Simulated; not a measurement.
Program: an electronic-structure code.

input.yaml

```yaml
accuracy: low
crystal:
  lattice:
    - [5.070648, -2.958148, 0.0]
    - [5.070648, 2.958148, 0.0]
    - [-3.700027, 0.0, 9.760211]
  atoms:
    - { symbol: Rb, position: [-0.03858659, 0.43715802, 0.4407337] }
    - { symbol: Rb, position: [0.60815673, 0.01459986, 0.03587937] }
    - { symbol: Li, position: [0.07603793, 0.74596017, 0.87103767] }
    - { symbol: Li, position: [0.62987894, 0.03365655, 0.37252953] }
    - { symbol: Mo, position: [0.25552411, 0.68359157, 0.22285509] }
    - { symbol: Mo, position: [0.71670421, 0.34432776, 0.78691971] }
    - { symbol: O, position: [0.77976, 1.10171507, 0.88823546] }
    - { symbol: O, position: [0.19925498, 0.65480488, 0.04111909] }
    - { symbol: O, position: [0.39238938, 0.59052982, 0.78128832] }
    - { symbol: O, position: [0.40585169, 0.36686743, 0.27651342] }
    - { symbol: O, position: [0.71698961, 0.20327659, 0.61647032] }
    - { symbol: O, position: [0.43329996, 0.85603245, 0.33119842] }
    - { symbol: O, position: [0.94956632, 0.46297856, 0.83852063] }
    - { symbol: O, position: [0.95503218, 0.85933862, 0.27970481] }
basis:
  ecutwfc: 420.0
kpoints:
  mp_grid: { grid: [2, 2, 1] }
hamiltonian:
  xc: pbe
scf:
  occupations: { method: fermi_dirac, width: 0.05 }
  lower_state_search: "off"
  max_iter: 63
md:
  timestep: 1
  n_steps: 25
  ensemble: nvt_langevin
  temperature: 30000.0
  initial_velocities: maxwell_boltzmann
  seed: 963284
  friction: 0.05
```

Run as:

```bash
$ dft run input.yaml --threads 1 --pin off --max-ram 3072MiB --backend cpu --events-out ev --progress --plain --runs-dir out
```

Task: Is this a sound run?

Result: The starting temperature is far beyond what bonds survive. The program accepted the input, but its numbers aren't properties of this system. The run went to its last step.

```
md step     0: t =     0.00 fs  T = 27857.1 K  F+E_penalty+E_count = -21404.25446791 eV  E_kin = 50.411400 eV  (11 SCF iters)
md step     1: t =     1.00 fs  T = 26258.4 K  F+E_penalty+E_count = -21404.26661514 eV  E_kin = 47.518212 eV  (11 SCF iters)
md step     2: t =     2.00 fs  T = 26109.3 K  F+E_penalty+E_count = -21403.99387776 eV  E_kin = 47.248382 eV  (12 SCF iters)
md step     3: t =     3.00 fs  T = 27331.7 K  F+E_penalty+E_count = -21403.53308112 eV  E_kin = 49.460569 eV  (12 SCF iters)
md step     4: t =     4.00 fs  T = 29210.6 K  F+E_penalty+E_count = -21402.83826769 eV  E_kin = 52.860611 eV  (12 SCF iters)
md step     5: t =     5.00 fs  T = 31392.1 K  F+E_penalty+E_count = -21401.92727959 eV  E_kin = 56.808374 eV  (11 SCF iters)
md step     6: t =     6.00 fs  T = 27757.5 K  F+E_penalty+E_count = -21400.64980064 eV  E_kin = 50.231083 eV  (12 SCF iters)
md step     7: t =     7.00 fs  T = 26383.3 K  F+E_penalty+E_count = -21398.88763687 eV  E_kin = 47.744353 eV  (11 SCF iters)
md step     8: t =     8.00 fs  T = 25693.6 K  F+E_penalty+E_count = -21397.02037089 eV  E_kin = 46.496139 eV  (12 SCF iters)
md step     9: t =     9.00 fs  T = 30387.3 K  F+E_penalty+E_count = -21394.88874043 eV  E_kin = 54.990041 eV  (12 SCF iters)
md step    10: t =    10.00 fs  T = 32294.5 K  F+E_penalty+E_count = -21392.20519285 eV  E_kin = 58.441487 eV  (15 SCF iters)
md step    11: t =    11.00 fs  T = 31775.9 K  F+E_penalty+E_count = -21389.53512835 eV  E_kin = 57.502909 eV  (14 SCF iters)
md step    12: t =    12.00 fs  T = 31311.4 K  F+E_penalty+E_count = -21387.28718544 eV  E_kin = 56.662369 eV  (17 SCF iters)
md step    13: t =    13.00 fs  T = 27140.2 K  F+E_penalty+E_count = -21385.57037162 eV  E_kin = 49.114071 eV  (14 SCF iters)
md step    14: t =    14.00 fs  T = 28134.3 K  F+E_penalty+E_count = -21384.50505891 eV  E_kin = 50.913028 eV  (11 SCF iters)
md step    15: t =    15.00 fs  T = 31250.1 K  F+E_penalty+E_count = -21383.69942846 eV  E_kin = 56.551449 eV  (13 SCF iters)
md step    16: t =    16.00 fs  T = 31659.0 K  F+E_penalty+E_count = -21382.63773627 eV  E_kin = 57.291351 eV  (13 SCF iters)
md step    17: t =    17.00 fs  T = 33672.9 K  F+E_penalty+E_count = -21381.19206549 eV  E_kin = 60.935783 eV  (12 SCF iters)
md step    18: t =    18.00 fs  T = 34134.7 K  F+E_penalty+E_count = -21379.52239134 eV  E_kin = 61.771431 eV  (12 SCF iters)
md step    19: t =    19.00 fs  T = 25465.1 K  F+E_penalty+E_count = -21377.72501436 eV  E_kin = 46.082590 eV  (13 SCF iters)
md step    20: t =    20.00 fs  T = 29667.4 K  F+E_penalty+E_count = -21375.78404816 eV  E_kin = 53.687354 eV  (15 SCF iters)
md step    21: t =    21.00 fs  T = 26442.0 K  F+E_penalty+E_count = -21374.04598875 eV  E_kin = 47.850546 eV  (13 SCF iters)
md step    22: t =    22.00 fs  T = 24899.3 K  F+E_penalty+E_count = -21372.86293474 eV  E_kin = 45.058748 eV  (13 SCF iters)
md step    23: t =    23.00 fs  T = 26361.9 K  F+E_penalty+E_count = -21372.08276241 eV  E_kin = 47.705617 eV  (13 SCF iters)
md step    24: t =    24.00 fs  T = 22859.2 K  F+E_penalty+E_count = -21371.99643194 eV  E_kin = 41.366979 eV  (13 SCF iters)
md step    25: t =    25.00 fs  T = 22918.2 K  F+E_penalty+E_count = -21372.71297802 eV  E_kin = 41.473690 eV  (16 SCF iters)
```

Run time: the PBE dynamics run behind this (14 atoms in its input) took 2.2 min of wall time on one thread of Arm Neoverse V1, with a peak memory of 0.56 GiB. The host was shared with other jobs. The program was a development build.
